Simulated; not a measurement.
# Pt12CO: the cost of one run

Program: an electronic-structure code. Level of theory: DFT PBE, scalar-relativistic, plane waves, PAW. These are calculated values, not measurements.

The COD entry's cell or inner coordinates are ideal or old and differ from later refinements, so a difference from it is no clean test against experiment.

4 further runs of the same task are left out: 1 that didn't finish, 3 set aside as unsound or not needed.

**1. The starting structure**

The structure is trigonal, space group P3m1 (No. 156). The conventional cell has a = 5.614 Å, b = 5.614 Å, c = 21.269 Å, α = 90.00°, β = 90.00°, γ = 120.00°. Pt (site symmetry m) is surrounded by 9 Pt at 2.81 to 2.82 Å. Pt (site symmetry 3m) has 9 Pt at 2.81 to 2.82 Å as nearest neighbours. Pt (site symmetry 3m) has 12 Pt at 2.81 to 2.82 Å as nearest neighbours. Pt (site symmetry m) is surrounded by 12 Pt at 2.81 to 2.82 Å. Pt (site symmetry m) has 1 C at 2.12 Å as nearest neighbours. C (site symmetry 3m) has 1 O at 1.18 Å as nearest neighbours. O (site symmetry 3m) is surrounded by 1 C at 1.18 Å.

Structure file:

```
CELL_PARAMETERS angstrom
5.61433 0.00000 0.00000
-2.80716 4.86215 0.00000
0.00000 0.00000 21.26927
ATOMIC_POSITIONS crystal
Pt 0.33333 0.16667 0.18806
Pt 0.33333 0.66667 0.18806
Pt 0.83333 0.16667 0.18806
Pt 0.83333 0.66667 0.18806
Pt 0.16667 0.33333 0.29666
Pt 0.16667 0.83333 0.29666
Pt 0.66667 0.33333 0.29666
Pt 0.66667 0.83333 0.29666
Pt 0.00000 0.00000 0.40525
Pt 0.00000 0.50000 0.40525
Pt 0.50000 0.00000 0.40525
Pt 0.50000 0.50000 0.40525
C 0.16667 0.33333 0.46982
O 0.16667 0.33333 0.52542
```


**4. The grid**

Atoms count from 1 in the order of the input.

CO is moved over the surface cell; relaxed at each place: the height of the adsorbate's atoms; substrate rigid; the origin of the map has the adsorbate above Pt9.

First coordinate, position of C13 along the first surface vector, from above Pt9: 6 values from 0.000 to 0.833, periodic. Second coordinate, position of C13 along the second surface vector, from above Pt9: 6 values from 0.000 to 0.833, periodic.

Relaxed at each point: the height of the adsorbate's atoms; substrate rigid. Points are written as (first, second).

The two vectors of the plane (Å): (2.807, 0.000, 0.000); (-1.404, 2.431, 0.000).

(The set-up runs are not shown.)

**5. The run at (0/6, 0/6) of the map's two axes**

File input.yaml:

```yaml
crystal:
  lattice:
    - [5.6143281343, 0.0, 0.0]
    - [-2.8071640672, 4.8621507895, 0.0]
    - [0.0, 0.0, 21.2692653717]
  atoms:
    - { symbol: Pt, position: [0.3333333333, 0.1666666667, 0.1880647935] }
    - { symbol: Pt, position: [0.3333333333, 0.6666666667, 0.1880647935] }
    - { symbol: Pt, position: [0.8333333333, 0.1666666667, 0.1880647935] }
    - { symbol: Pt, position: [0.8333333333, 0.6666666667, 0.1880647935] }
    - { symbol: Pt, position: [0.1666666667, 0.3333333333, 0.2966582686] }
    - { symbol: Pt, position: [0.1666666667, 0.8333333333, 0.2966582686] }
    - { symbol: Pt, position: [0.6666666667, 0.3333333333, 0.2966582686] }
    - { symbol: Pt, position: [0.6666666667, 0.8333333333, 0.2966582686] }
    - { symbol: Pt, position: [0.0, 0.0, 0.4052450906] }
    - { symbol: Pt, position: [0.0, 0.5, 0.4052450906] }
    - { symbol: Pt, position: [0.5, 0.0, 0.4052450906] }
    - { symbol: Pt, position: [0.5, 0.5, 0.4052450906] }
    - { symbol: C, position: [0.0, 0.0, 0.507740403] }
    - { symbol: O, position: [0.0, 0.0, 0.5618090311] }
basis:
  ecutwfc: 420
kpoints:
  mp_grid: { grid: [6, 6, 1] }
hamiltonian:
  xc: pbe
  pseudopotentials: { kind: paw, paw: { folder: soft_1 } }
scf:
  occupations: { method: gaussian, width: 0.1 }
output:
  forces: true
  eigenvalues: true
relax:
  adjacent_minimum: "off"
  f_tol: 0.025
  max_steps: 16
  constraints:
    - { sites: [0, 1, 2, 3, 4, 5, 6, 7, 8, 9, 10, 11] }
    - { sites: [12, 13], fix: xy }
efield:
  axis: 3
  dipole_correction: true
  ramp_width: 0.04
```

Started as:

```bash
$ dft run input.yaml --threads 4 --pin off --max-ram 12288MiB --backend cpu --events-out ev --progress --plain --runs-dir out
```

What time and memory should one allow on 4 threads of Arm Neoverse N1, shared host?

About 2.6 min, with a peak of 1.9 GiB.
